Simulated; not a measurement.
# MoSF₄: a few dozen steps of dynamics

What does MoSF₄ do in its first 25 fs with a Langevin thermostat, with the temperature set to 1000 K?

The runs use an electronic-structure code, Gaussian basis; BLYP/def2-SVP.

1 further run of the same task is left out (for a known fault of the program).

### 1 The geometry

The geometry comes from an earlier relaxation with PBE0-D4 in a triple-zeta def2 set; it is a stationary point. Mo takes the def2 core potential; no spin-orbit term is included.

SMILES `[F][Mo]([F])([F])([F])=[S]`, 6 atoms, charge 0, spin multiplicity 1.

Atoms are counted from 1 here; the program's logs count them from 0.

Bond lengths: F1–Mo2 1.834 Å, Mo2–F3 1.834 Å, Mo2–F4 1.834 Å, Mo2–F5 1.834 Å, Mo2–S6 2.062 Å. Angles: F1–Mo2–F3 85.9°, F1–Mo2–F4 149.1°, F1–Mo2–F5 85.9°, F1–Mo2–S6 105.5°, F3–Mo2–F4 85.9°, F3–Mo2–F5 149.1°, F3–Mo2–S6 105.5°, F4–Mo2–F5 85.9°, F4–Mo2–S6 105.5°, F5–Mo2–S6 105.5°.

### 2 Dynamics

in.yaml reads:

```yaml
crystal:
  periodic: [false, false, false]
  atoms:
    - {symbol: F, position_ang: [-1.037665, 0.303845, -1.487987]}
    - {symbol: Mo, position_ang: [0.006234, -0.026169, -0.016541]}
    - {symbol: F, position_ang: [-1.455128, -0.902986, 0.661265]}
    - {symbol: F, position_ang: [1.007336, -1.204045, 0.970470]}
    - {symbol: F, position_ang: [1.424807, 0.002927, -1.178701]}
    - {symbol: S, position_ang: [0.096517, 1.762427, 1.005392]}
basis:
  gaussian: {orbitals: def2-SVP}
hamiltonian: {xc: {name: BLYP}}
md: {timestep: 0.5 fs, n_steps: 50, ensemble: nvt_langevin, temperature: 1000, initial_velocities: maxwell_boltzmann, friction: 0.01, seed: 457}
```

On the command line:

```bash
> dft run in.yaml --threads 4 --pin off --events-out ev --progress --plain --max-ram 10444MiB
```

Standard output, shortened:

```text
Functional definition: BLYP
  name "BLYP"
  cite "Becke, Phys. Rev. A 38, 3098 (1988) doi:10.1103/PhysRevA.38.3098"
  cite "Lee, Yang & Parr, Phys. Rev. B 37, 785 (1988) doi:10.1103/PhysRevB.37.785"
[...]
1100 factors; their error is unknown
[...]
mean field -23551.92239403 eV, -865.5171839142 hartree, gradient 9.6e-6 eV, S^2 0.000000; 0 other end points of the search recorded, 0 dependent functions left out
[...]
reference -23551.92279493 eV, -865.5171986469 hartree; 33, 33 occupied and 72, 72 virtual orbitals, 1100 factors
md step     0: t =     0.00 fs  T =   833.3 K  F+E_penalty+E_count = -23551.92239403 eV  E_kin = 0.646300 eV  (32 SCF iters)
[...]
md step    12: t =     6.00 fs  T =   746.3 K  F+E_penalty+E_count = -23551.87156099 eV  E_kin = 0.578774 eV  (35 SCF iters)
[...]
md step    24: t =    12.00 fs  T =   641.2 K  F+E_penalty+E_count = -23551.84421573 eV  E_kin = 0.497265 eV  (35 SCF iters)
[...]
md step    36: t =    18.00 fs  T =   886.0 K  F+E_penalty+E_count = -23551.81643095 eV  E_kin = 0.687185 eV  (36 SCF iters)
[...]
md step    48: t =    24.00 fs  T =   897.6 K  F+E_penalty+E_count = -23551.65955910 eV  E_kin = 0.696162 eV  (37 SCF iters)
[...]
md step    49: t =    24.50 fs  T =   911.7 K  F+E_penalty+E_count = -23551.64291935 eV  E_kin = 0.707080 eV  (37 SCF iters)
[...]
md step    50: t =    25.00 fs  T =   783.6 K  F+E_penalty+E_count = -23551.62609001 eV  E_kin = 0.607763 eV  (36 SCF iters)
Total energy: -23551.62649641 eV, -865.5063098772 hartree
Atom 0 at    -0.988914    -0.015160    -1.627381 Å, force    -0.113802     0.517212     0.941802 eV/Å
Atom 1 at     0.013753     0.003203    -0.019012 Å, force    -1.034315    -1.668225     0.190874 eV/Å
Atom 2 at    -1.472357    -1.045469     0.686864 Å, force     1.392241     1.201780    -0.627912 eV/Å
Atom 3 at     1.066056    -1.058708     1.117641 Å, force    -0.168989     0.423817    -0.499880 eV/Å
Atom 4 at     1.402204    -0.080372    -1.316260 Å, force    -0.148346     0.456992     1.199880 eV/Å
Atom 5 at    -0.086256     1.849305     1.116404 Å, force     0.073211    -0.931577    -1.204763 eV/Å
Dipole moment:     0.059827     0.334696     0.173235 e Å
```

Run time: 53 s. Hardware: 4 threads of Arm Neoverse V2, shared host.

### 3 The trajectory

Every 4 steps, with energies from the start:

```tsv
time (fs)	T (K)	potential (meV)	Mo2–F3 (Å)
0.0	833	0.0	1.834
2.0	819	11.3	1.815
4.0	857	27.6	1.806
6.0	746	50.8	1.802
8.0	743	70.2	1.803
10.0	600	76.0	1.810
12.0	641	78.2	1.819
14.0	889	75.8	1.833
16.0	952	81.9	1.851
18.0	886	106.0	1.871
20.0	740	147.4	1.892
22.0	908	198.5	1.915
24.0	898	262.8	1.939
```

Positions (Å) and forces (eV/Å) at 25.0 fs:

```xyz
6

F    -0.989   -0.015   -1.627   -0.114    0.517    0.942
Mo    0.014    0.003   -0.019   -1.034   -1.668    0.191
F    -1.472   -1.045    0.687    1.392    1.202   -0.628
F     1.066   -1.059    1.118   -0.169    0.424   -0.500
F     1.402   -0.080   -1.316   -0.148    0.457    1.200
S    -0.086    1.849    1.116    0.073   -0.932   -1.205
```

### 4 What came out

```
                         quantity                          value
                           length             50 steps of 0.5 fs
temperature, first and last frame                     833, 784 K
         temperature, second half  mean 865 K, from 705 to 964 K
           swing of the potential                        296 meV
                  range of Mo2–F3               1.802 to 1.951 Å
```

In words: The temperature starts at 833 K and ranges from 600 to 964 K; in so small a system it swings widely. The first value differs from the one set because the log counts other degrees of freedom than the draw of velocities did. Mo2–F3 swings most, by 0.15 Å; no bond breaks. A run of 25 fs gives no averages.
